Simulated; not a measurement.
# WH₄ (triplet): wB97M-V, B2PLYP, RPA-PBE over vertical spin and charge gaps and displaced geometries, def2-SVP

How well do these functionals follow the top wave-function level for WH₄ (triplet) over vertical spin and charge gaps and displaced geometries?

The runs use an electronic-structure code, Gaussian basis; def2-SVP, all electrons in the functionals, frozen cores in the correlation of double hybrids and RPA.

The runs, in order: wB97M-V, B2PLYP, RPA-PBE, at charge 0, triplet; charge 0, singlet; charge 0, quintet; charge 1, doublet; charge 1, quartet; displaced geometry v1; displaced geometry v2.

16 further runs of the same task are left out: 5 that didn't finish, 11 set aside as unsound or not needed.

### 1 The system

The geometry is a PBE0/def2-TZVP stationary point (not a proven minimum). No spin-orbit coupling is included. Elements past krypton take def2 core potentials.

5 atoms, charge 0, spin multiplicity 3.

Atoms are counted from 1 here; the program's logs count them from 0.

Bond lengths: W1–H2 1.704 Å, W1–H3 1.704 Å, W1–H4 1.704 Å, W1–H5 1.704 Å. Angles: H2–W1–H3 109.5°, H2–W1–H4 109.5°, H2–W1–H5 109.5°, H3–W1–H4 109.5°, H3–W1–H5 109.5°, H4–W1–H5 109.5°.

No dispersion term is added; wB97M-V holds VV10 nonlocal correlation.

The geometry shown and the zero of energy belong to the point charge 0, triplet. The yardstick, UCCSD(T), and other wave-function levels (R restricted, U unrestricted, valence and pair active spaces) come from earlier runs.

### 2 wB97M-V, charge 0, triplet

The input, in.yaml:

```yaml
crystal:
  periodic: [false, false, false]
  atoms:
    - {symbol: W, position_ang: [0.000000, 0.000000, 0.000000]}
    - {symbol: H, position_ang: [0.982703, 0.985302, 0.983701]}
    - {symbol: H, position_ang: [-0.986103, -0.981502, 0.984097]}
    - {symbol: H, position_ang: [-0.981699, 0.982499, -0.987499]}
    - {symbol: H, position_ang: [0.985099, -0.986299, -0.980299]}
basis:
  gaussian: {orbitals: def2-SVP}
magnetization: {spin_polarized: true, initial_magnetization: 2}
hamiltonian: {xc: {name: wB97M-V}}
output: {forces: true, orbitals: {seedname: orbitals}}
```

On the command line:

```bash
dft run in.yaml --threads 1 --pin off --events-out ev --progress --plain --max-ram 2393MiB
```

Output (excerpt; [...] marks lines left out):

```text
Functional definition: wB97M-V
  name "wB97M-V"
  cite "Mardirossian & Head-Gordon, J. Chem. Phys. 144, 214110 (2016) doi:10.1063/1.4952647"
  cite "Becke, J. Chem. Phys. 107, 8554 (1997) doi:10.1063/1.475007"
  cite "Vydrov & Van Voorhis, J. Chem. Phys. 133, 244103 (2010) doi:10.1063/1.3521275"
  # Of w^i u^j: cxij and so on, Table III.
[...]
  gx(w, u) = 1 - cx + cx01*u + cx10*w
  gss(w, u) = css00 + css04*u^4 + css10*w + css20*w^2 + css43*w^4*u^3
  gos(w, u) = cos00 + cos10*w + (cos20 + cos21*u)*w^2 + (cos60 + cos61*u)*w^6
[...]
      + integral(e_c_pw_mod_opposite_spin*gos(b97_w_opposite, b97_u_opposite)) + vv10(b, c)
533 factors; integrals over basis functions are off by at most 8.1e-4 eV
155 factors; integrals over basis functions are off by at most 4.4e-4 eV
[...]
mean field -1883.96734260 eV, -69.2345228418 hartree, gradient 4.4e-5 eV, S^2 2.019138; 0 other end points of the search recorded, 0 dependent functions left out
[...]
reference -1883.96740500 eV, -69.2345251347 hartree; 10, 8 occupied and 42, 44 virtual orbitals, 533 factors
Total energy: -1883.96740500 eV, -69.2345251347 hartree
Atom 0 at     0.000000     0.000000     0.000000 Å, force     0.000000    -0.000000    -0.000014 eV/Å
Atom 1 at     0.982703     0.985302     0.983701 Å, force    -0.018430    -0.018479    -0.018440 eV/Å
Atom 2 at    -0.986103    -0.981502     0.984097 Å, force     0.018494     0.018408    -0.018448 eV/Å
Atom 3 at    -0.981699     0.982499    -0.987499 Å, force     0.018402    -0.018417     0.018518 eV/Å
Atom 4 at     0.985099    -0.986299    -0.980299 Å, force    -0.018466     0.018488     0.018384 eV/Å
Dipole moment:     0.000000    -0.000000    -0.000002 e Å
```

Wall time 10 s (1 thread of Intel Xeon Platinum 8259CL at 2.50GHz, shared host); peak memory 0.27 GiB.

From the report: ⟨S²⟩ of the determinant 2.019 (pure triplet: 2.00).

### 3 wB97M-V, charge 0, singlet

Edit in.yaml of step 2 so:

```diff
@@ -10,4 +10,4 @@
   gaussian: {orbitals: def2-SVP}
-magnetization: {spin_polarized: true, initial_magnetization: 2}
+magnetization: {spin_polarized: true, initial_magnetization: 0}
 hamiltonian: {xc: {name: wB97M-V}}
-output: {forces: true, orbitals: {seedname: orbitals}}
+output: {orbitals: {seedname: orbitals}}
```

Launched as before.

Output (excerpt; [...] marks lines left out):

```text
Functional definition: wB97M-V
  name "wB97M-V"
  cite "Mardirossian & Head-Gordon, J. Chem. Phys. 144, 214110 (2016) doi:10.1063/1.4952647"
  cite "Becke, J. Chem. Phys. 107, 8554 (1997) doi:10.1063/1.475007"
  cite "Vydrov & Van Voorhis, J. Chem. Phys. 133, 244103 (2010) doi:10.1063/1.3521275"
  # Of w^i u^j: cxij and so on, Table III.
[...]
  gx(w, u) = 1 - cx + cx01*u + cx10*w
  gss(w, u) = css00 + css04*u^4 + css10*w + css20*w^2 + css43*w^4*u^3
  gos(w, u) = cos00 + cos10*w + (cos20 + cos21*u)*w^2 + (cos60 + cos61*u)*w^6
[...]
      + integral(e_c_pw_mod_opposite_spin*gos(b97_w_opposite, b97_u_opposite)) + vv10(b, c)
554 factors; their error is unknown
155 factors; integrals over basis functions are off by at most 4.4e-4 eV
[...]
mean field -1883.53295985 eV, -69.2185595698 hartree, gradient 9.6e-6 eV, S^2 1.000591; 5 other end points of the search recorded, 0 dependent functions left out
reference -1883.53302213 eV, -69.2185618586 hartree; 9, 9 occupied and 43, 43 virtual orbitals, 554 factors
Total energy: -1883.53302213 eV, -69.2185618586 hartree
```

Wall time 62 s (1 thread of Intel Xeon Platinum 8259CL at 2.50GHz, shared host); peak memory 0.29 GiB.

From the report: ⟨S²⟩ of the determinant 1.001 (pure singlet: 0.00). The determinant is far from a pure spin state, so its energy mixes those of several spin states (harmless only where they are near-degenerate, as at dissociation).

From charge 0, triplet: +41.9 kJ/mol.

### 4 wB97M-V, charge 0, quintet

Edit in.yaml of step 3 so:

```diff
@@ -10,3 +10,3 @@
   gaussian: {orbitals: def2-SVP}
-magnetization: {spin_polarized: true, initial_magnetization: 0}
+magnetization: {spin_polarized: true, initial_magnetization: 4}
 hamiltonian: {xc: {name: wB97M-V}}
```

Same command.

Output (excerpt; [...] marks lines left out):

```text
Functional definition: wB97M-V
  name "wB97M-V"
  cite "Mardirossian & Head-Gordon, J. Chem. Phys. 144, 214110 (2016) doi:10.1063/1.4952647"
  cite "Becke, J. Chem. Phys. 107, 8554 (1997) doi:10.1063/1.475007"
  cite "Vydrov & Van Voorhis, J. Chem. Phys. 133, 244103 (2010) doi:10.1063/1.3521275"
  # Of w^i u^j: cxij and so on, Table III.
[...]
  gx(w, u) = 1 - cx + cx01*u + cx10*w
  gss(w, u) = css00 + css04*u^4 + css10*w + css20*w^2 + css43*w^4*u^3
  gos(w, u) = cos00 + cos10*w + (cos20 + cos21*u)*w^2 + (cos60 + cos61*u)*w^6
[...]
      + integral(e_c_pw_mod_opposite_spin*gos(b97_w_opposite, b97_u_opposite)) + vv10(b, c)
554 factors; their error is unknown
155 factors; integrals over basis functions are off by at most 4.4e-4 eV
[...]
mean field -1879.07281837 eV, -69.0546523938 hartree, gradient 2.4e-6 eV, S^2 6.018550; 9 other end points of the search recorded, 0 dependent functions left out
reference -1879.07287925 eV, -69.0546546311 hartree; 11, 7 occupied and 41, 45 virtual orbitals, 554 factors
Total energy: -1879.07287925 eV, -69.0546546311 hartree
```

Wall time 2.4 min (1 thread of Intel Xeon Platinum 8259CL at 2.50GHz, shared host); peak memory 0.3 GiB.

From the report: ⟨S²⟩ of the determinant 6.019 (pure quintet: 6.00).

From charge 0, triplet: +472.2 kJ/mol.

### 5 wB97M-V, charge 1, doublet

Edit in.yaml of step 4 so:

```diff
@@ -10,3 +10,4 @@
   gaussian: {orbitals: def2-SVP}
-magnetization: {spin_polarized: true, initial_magnetization: 4}
+total_charge: 1
+magnetization: {spin_polarized: true, initial_magnetization: 1}
 hamiltonian: {xc: {name: wB97M-V}}
```

The command is unchanged.

Output (excerpt; [...] marks lines left out):

```text
Functional definition: wB97M-V
  name "wB97M-V"
  cite "Mardirossian & Head-Gordon, J. Chem. Phys. 144, 214110 (2016) doi:10.1063/1.4952647"
  cite "Becke, J. Chem. Phys. 107, 8554 (1997) doi:10.1063/1.475007"
  cite "Vydrov & Van Voorhis, J. Chem. Phys. 133, 244103 (2010) doi:10.1063/1.3521275"
  # Of w^i u^j: cxij and so on, Table III.
[...]
  gx(w, u) = 1 - cx + cx01*u + cx10*w
  gss(w, u) = css00 + css04*u^4 + css10*w + css20*w^2 + css43*w^4*u^3
  gos(w, u) = cos00 + cos10*w + (cos20 + cos21*u)*w^2 + (cos60 + cos61*u)*w^6
[...]
      + integral(e_c_pw_mod_opposite_spin*gos(b97_w_opposite, b97_u_opposite)) + vv10(b, c)
554 factors; their error is unknown
155 factors; integrals over basis functions are off by at most 4.4e-4 eV
[...]
mean field -1875.07438655 eV, -68.9077127347 hartree, gradient 2.5e-6 eV, S^2 0.758223; 4 other end points of the search recorded, 0 dependent functions left out
reference -1875.07443091 eV, -68.9077143647 hartree; 9, 8 occupied and 43, 44 virtual orbitals, 554 factors
Total energy: -1875.07443091 eV, -68.9077143647 hartree
```

Run time: 60 s. Hardware: 1 thread of Intel Xeon Platinum 8259CL at 2.50GHz, shared host; peak memory 0.28 GiB.

From the report: ⟨S²⟩ of the determinant 0.758 (pure doublet: 0.75).

From charge 0, triplet: +858.0 kJ/mol.

### 6 wB97M-V, charge 1, quartet

Edit in.yaml of step 5 so:

```diff
@@ -11,3 +11,3 @@
 total_charge: 1
-magnetization: {spin_polarized: true, initial_magnetization: 1}
+magnetization: {spin_polarized: true, initial_magnetization: 3}
 hamiltonian: {xc: {name: wB97M-V}}
```

Same command.

Output (excerpt; [...] marks lines left out):

```text
Functional definition: wB97M-V
  name "wB97M-V"
  cite "Mardirossian & Head-Gordon, J. Chem. Phys. 144, 214110 (2016) doi:10.1063/1.4952647"
  cite "Becke, J. Chem. Phys. 107, 8554 (1997) doi:10.1063/1.475007"
  cite "Vydrov & Van Voorhis, J. Chem. Phys. 133, 244103 (2010) doi:10.1063/1.3521275"
  # Of w^i u^j: cxij and so on, Table III.
[...]
  gx(w, u) = 1 - cx + cx01*u + cx10*w
  gss(w, u) = css00 + css04*u^4 + css10*w + css20*w^2 + css43*w^4*u^3
  gos(w, u) = cos00 + cos10*w + (cos20 + cos21*u)*w^2 + (cos60 + cos61*u)*w^6
[...]
      + integral(e_c_pw_mod_opposite_spin*gos(b97_w_opposite, b97_u_opposite)) + vv10(b, c)
554 factors; their error is unknown
155 factors; integrals over basis functions are off by at most 4.4e-4 eV
[...]
mean field -1872.43270141 eV, -68.8106325965 hartree, gradient 8.4e-6 eV, S^2 3.752658; 7 other end points of the search recorded, 0 dependent functions left out
reference -1872.43274686 eV, -68.8106342665 hartree; 10, 7 occupied and 42, 45 virtual orbitals, 554 factors
Total energy: -1872.43274686 eV, -68.8106342665 hartree
```

Wall time 48 s (1 thread of Intel Xeon Platinum 8259CL at 2.50GHz, shared host); peak memory 0.29 GiB.

From the report: ⟨S²⟩ of the determinant 3.753 (pure quartet: 3.75).

From charge 0, triplet: +1112.9 kJ/mol.

### 7 wB97M-V, displaced geometry v1

The input, in.yaml:

```yaml
crystal:
  periodic: [false, false, false]
  atoms:
    - {symbol: W, position_ang: [0.000576, -0.000021, 0.000882]}
    - {symbol: H, position_ang: [0.982446, 0.969138, 0.973430]}
    - {symbol: H, position_ang: [-0.938396, -0.938356, 0.931212]}
    - {symbol: H, position_ang: [-1.036769, 0.962831, -1.010581]}
    - {symbol: H, position_ang: [0.887645, -0.989787, -1.054871]}
basis:
  gaussian: {orbitals: def2-SVP}
magnetization: {spin_polarized: true, initial_magnetization: 2}
hamiltonian: {xc: {name: wB97M-V}}
output: {forces: true, orbitals: {seedname: orbitals}}
```

Same command.

Output (excerpt; [...] marks lines left out):

```text
Functional definition: wB97M-V
  name "wB97M-V"
  cite "Mardirossian & Head-Gordon, J. Chem. Phys. 144, 214110 (2016) doi:10.1063/1.4952647"
  cite "Becke, J. Chem. Phys. 107, 8554 (1997) doi:10.1063/1.475007"
  cite "Vydrov & Van Voorhis, J. Chem. Phys. 133, 244103 (2010) doi:10.1063/1.3521275"
  # Of w^i u^j: cxij and so on, Table III.
[...]
  gx(w, u) = 1 - cx + cx01*u + cx10*w
  gss(w, u) = css00 + css04*u^4 + css10*w + css20*w^2 + css43*w^4*u^3
  gos(w, u) = cos00 + cos10*w + (cos20 + cos21*u)*w^2 + (cos60 + cos61*u)*w^6
[...]
      + integral(e_c_pw_mod_opposite_spin*gos(b97_w_opposite, b97_u_opposite)) + vv10(b, c)
531 factors; integrals over basis functions are off by at most 7.4e-4 eV
155 factors; integrals over basis functions are off by at most 4.4e-4 eV
[...]
mean field -1883.89089683 eV, -69.2317135112 hartree, gradient 6.4e-5 eV, S^2 2.018018; 0 other end points of the search recorded, 0 dependent functions left out
[...]
reference -1883.89095889 eV, -69.2317157920 hartree; 10, 8 occupied and 42, 44 virtual orbitals, 531 factors
Total energy: -1883.89095889 eV, -69.2317157920 hartree
Atom 0 at     0.000576    -0.000021     0.000882 Å, force     0.158675     0.976871    -1.400420 eV/Å
Atom 1 at     0.982446     0.969138     0.973430 Å, force     0.196924     0.141075     0.139224 eV/Å
Atom 2 at    -0.938396    -0.938356     0.931212 Å, force    -0.804793    -0.835449     0.857627 eV/Å
Atom 3 at    -1.036769     0.962831    -1.010581 Å, force     0.311370    -0.227090     0.367409 eV/Å
Atom 4 at     0.887645    -0.989787    -1.054871 Å, force     0.137823    -0.055407     0.036161 eV/Å
Dipole moment:     0.022216    -0.017383     0.059218 e Å
```

Wall time 12 s (1 thread of Intel Xeon Platinum 8259CL at 2.50GHz, shared host); peak memory 0.27 GiB.

From the report: ⟨S²⟩ of the determinant 2.018 (pure triplet: 2.00).

From charge 0, triplet: +7.4 kJ/mol.

### 8 wB97M-V, displaced geometry v2

The input, in.yaml:

```yaml
crystal:
  periodic: [false, false, false]
  atoms:
    - {symbol: W, position_ang: [0.001966, 0.001038, 0.000239]}
    - {symbol: H, position_ang: [0.819795, 0.994714, 0.995534]}
    - {symbol: H, position_ang: [-1.072391, -1.004514, 0.987750]}
    - {symbol: H, position_ang: [-0.984878, 0.904217, -0.965632]}
    - {symbol: H, position_ang: [0.878861, -1.083714, -1.061315]}
basis:
  gaussian: {orbitals: def2-SVP}
magnetization: {spin_polarized: true, initial_magnetization: 2}
hamiltonian: {xc: {name: wB97M-V}}
output: {orbitals: {seedname: orbitals}}
```

The command is unchanged.

Output (excerpt; [...] marks lines left out):

```text
Functional definition: wB97M-V
  name "wB97M-V"
  cite "Mardirossian & Head-Gordon, J. Chem. Phys. 144, 214110 (2016) doi:10.1063/1.4952647"
  cite "Becke, J. Chem. Phys. 107, 8554 (1997) doi:10.1063/1.475007"
  cite "Vydrov & Van Voorhis, J. Chem. Phys. 133, 244103 (2010) doi:10.1063/1.3521275"
  # Of w^i u^j: cxij and so on, Table III.
[...]
  gx(w, u) = 1 - cx + cx01*u + cx10*w
  gss(w, u) = css00 + css04*u^4 + css10*w + css20*w^2 + css43*w^4*u^3
  gos(w, u) = cos00 + cos10*w + (cos20 + cos21*u)*w^2 + (cos60 + cos61*u)*w^6
[...]
      + integral(e_c_pw_mod_opposite_spin*gos(b97_w_opposite, b97_u_opposite)) + vv10(b, c)
554 factors; their error is unknown
155 factors; integrals over basis functions are off by at most 4.5e-4 eV
[...]
mean field -1883.79903637 eV, -69.2283377017 hartree, gradient 7.9e-5 eV, S^2 2.019693; 0 other end points of the search recorded, 0 dependent functions left out
reference -1883.79909888 eV, -69.2283399989 hartree; 10, 8 occupied and 42, 44 virtual orbitals, 554 factors
Total energy: -1883.79909888 eV, -69.2283399989 hartree
```

Run time: 9 s. Hardware: 1 thread of Intel Xeon Platinum 8259CL at 2.50GHz, shared host; peak memory 0.27 GiB.

From the report: ⟨S²⟩ of the determinant 2.020 (pure triplet: 2.00).

From charge 0, triplet: +16.2 kJ/mol.

### 9 B2PLYP, charge 0, triplet

The input, in.yaml:

```yaml
crystal:
  periodic: [false, false, false]
  atoms:
    - {symbol: W, position_ang: [0.000000, 0.000000, 0.000000]}
    - {symbol: H, position_ang: [0.982703, 0.985302, 0.983701]}
    - {symbol: H, position_ang: [-0.986103, -0.981502, 0.984097]}
    - {symbol: H, position_ang: [-0.981699, 0.982499, -0.987499]}
    - {symbol: H, position_ang: [0.985099, -0.986299, -0.980299]}
basis:
  gaussian: {orbitals: def2-SVP}
magnetization: {spin_polarized: true, initial_magnetization: 2}
hamiltonian: {xc: {name: B2PLYP}}
correlation: {electrons: outside_noble_gas}
```

The command is unchanged.

Output (excerpt; [...] marks lines left out):

```text
Functional definition: B2PLYP
  name "B2PLYP"
  cite "Grimme, J. Chem. Phys. 124, 034108 (2006) doi:10.1063/1.2148954"
  cite "Becke, Phys. Rev. A 38, 3098 (1988) doi:10.1103/PhysRevA.38.3098"
  cite "Lee, Yang & Parr, Phys. Rev. B 37, 785 (1988) doi:10.1103/PhysRevB.37.785"
[...]
533 factors; integrals over basis functions are off by at most 8.1e-4 eV
[...]
mean field -1879.63700799 eV, -69.0753859799 hartree, gradient 2.7e-6 eV, S^2 2.025755; 0 other end points of the search recorded, 0 dependent functions left out
4 core orbitals not correlated: weight in the atoms' cores, before any rotation towards them, 0.999 or more for the frozen orbitals, at most 0.000 for the correlated occupied ones
reference -1879.63716265 eV, -69.0753916636 hartree; 6, 4 occupied and 42, 44 virtual orbitals, 533 factors
second order -5.88974384 eV of doubles, -0.00000000 eV of singles
Total energy: -1881.22739349 eV, -69.1338315690 hartree
```

Run time: 3.3 s. Hardware: 1 thread of Intel Xeon Platinum 8259CL at 2.50GHz, shared host.

From the report: ⟨S²⟩ of the determinant 2.026 (pure triplet: 2.00).

### 10 B2PLYP, charge 0, singlet

Edit in.yaml of step 9 so:

```diff
@@ -10,3 +10,3 @@
   gaussian: {orbitals: def2-SVP}
-magnetization: {spin_polarized: true, initial_magnetization: 2}
+magnetization: {spin_polarized: true, initial_magnetization: 0}
 hamiltonian: {xc: {name: B2PLYP}}
```

Launched as before.

Output (excerpt; [...] marks lines left out):

```text
Functional definition: B2PLYP
  name "B2PLYP"
  cite "Grimme, J. Chem. Phys. 124, 034108 (2006) doi:10.1063/1.2148954"
  cite "Becke, Phys. Rev. A 38, 3098 (1988) doi:10.1103/PhysRevA.38.3098"
  cite "Lee, Yang & Parr, Phys. Rev. B 37, 785 (1988) doi:10.1103/PhysRevB.37.785"
[...]
533 factors; integrals over basis functions are off by at most 8.1e-4 eV
[...]
mean field -1879.10961317 eV, -69.0560045777 hartree, gradient 1.2e-10 eV, S^2 1.001426; 7 other end points of the search recorded, 0 dependent functions left out
4 core orbitals not correlated: weight in the atoms' cores, before any rotation towards them, 0.999 or more for the frozen orbitals, at most 0.000 for the correlated occupied ones
reference -1879.10976764 eV, -69.0560102543 hartree; 5, 5 occupied and 43, 43 virtual orbitals, 533 factors
second order -6.12814683 eV of doubles, -0.00000000 eV of singles
Total energy: -1880.76436728 eV, -69.1168156697 hartree
```

It took 35 s on 1 thread of Intel Xeon Platinum 8259CL at 2.50GHz, shared host.

From the report: ⟨S²⟩ of the determinant 1.001 (pure singlet: 0.00). The determinant is far from a pure spin state, so its energy mixes those of several spin states (harmless only where they are near-degenerate, as at dissociation).

From charge 0, triplet: +44.7 kJ/mol.

### 11 B2PLYP, charge 0, quintet

Edit in.yaml of step 10 so:

```diff
@@ -10,3 +10,3 @@
   gaussian: {orbitals: def2-SVP}
-magnetization: {spin_polarized: true, initial_magnetization: 0}
+magnetization: {spin_polarized: true, initial_magnetization: 4}
 hamiltonian: {xc: {name: B2PLYP}}
```

Same command.

Output (excerpt; [...] marks lines left out):

```text
Functional definition: B2PLYP
  name "B2PLYP"
  cite "Grimme, J. Chem. Phys. 124, 034108 (2006) doi:10.1063/1.2148954"
  cite "Becke, Phys. Rev. A 38, 3098 (1988) doi:10.1103/PhysRevA.38.3098"
  cite "Lee, Yang & Parr, Phys. Rev. B 37, 785 (1988) doi:10.1103/PhysRevB.37.785"
[...]
533 factors; integrals over basis functions are off by at most 8.1e-4 eV
[...]
mean field -1874.81925400 eV, -68.8983367863 hartree, gradient 1.3e-6 eV, S^2 6.027610; 8 other end points of the search recorded, 0 dependent functions left out
4 core orbitals not correlated: weight in the atoms' cores, before any rotation towards them, 0.998 or more for the frozen orbitals, at most 0.001 for the correlated occupied ones
reference -1874.81942024 eV, -68.8983428956 hartree; 7, 3 occupied and 41, 45 virtual orbitals, 533 factors
second order -5.45858005 eV of doubles, -0.00000000 eV of singles
Total energy: -1876.29323685 eV, -68.9525046572 hartree
```

It took 18 s on 1 thread of Intel Xeon Platinum 8259CL at 2.50GHz, shared host.

From the report: ⟨S²⟩ of the determinant 6.028 (pure quintet: 6.00).

From charge 0, triplet: +476.1 kJ/mol.

### 12 B2PLYP, charge 1, doublet

Edit in.yaml of step 11 so:

```diff
@@ -10,3 +10,4 @@
   gaussian: {orbitals: def2-SVP}
-magnetization: {spin_polarized: true, initial_magnetization: 4}
+total_charge: 1
+magnetization: {spin_polarized: true, initial_magnetization: 1}
 hamiltonian: {xc: {name: B2PLYP}}
```

Launched as before.

Output (excerpt; [...] marks lines left out):

```text
Functional definition: B2PLYP
  name "B2PLYP"
  cite "Grimme, J. Chem. Phys. 124, 034108 (2006) doi:10.1063/1.2148954"
  cite "Becke, Phys. Rev. A 38, 3098 (1988) doi:10.1103/PhysRevA.38.3098"
  cite "Lee, Yang & Parr, Phys. Rev. B 37, 785 (1988) doi:10.1103/PhysRevB.37.785"
[...]
533 factors; integrals over basis functions are off by at most 8.1e-4 eV
[...]
mean field -1870.81800472 eV, -68.7512935875 hartree, gradient 1.8e-6 eV, S^2 0.766280; 4 other end points of the search recorded, 0 dependent functions left out
4 core orbitals not correlated: weight in the atoms' cores, before any rotation towards them, 0.999 or more for the frozen orbitals, at most 0.000 for the correlated occupied ones
reference -1870.81814230 eV, -68.7512986434 hartree; 5, 4 occupied and 43, 44 virtual orbitals, 533 factors
second order -5.79971317 eV of doubles, -0.00000000 eV of singles
Total energy: -1872.38406486 eV, -68.8088452359 hartree
```

Wall time 16 s (1 thread of Intel Xeon Platinum 8259CL at 2.50GHz, shared host).

From the report: ⟨S²⟩ of the determinant 0.766 (pure doublet: 0.75).

From charge 0, triplet: +853.3 kJ/mol.

(Continued in part 2 of 2.)
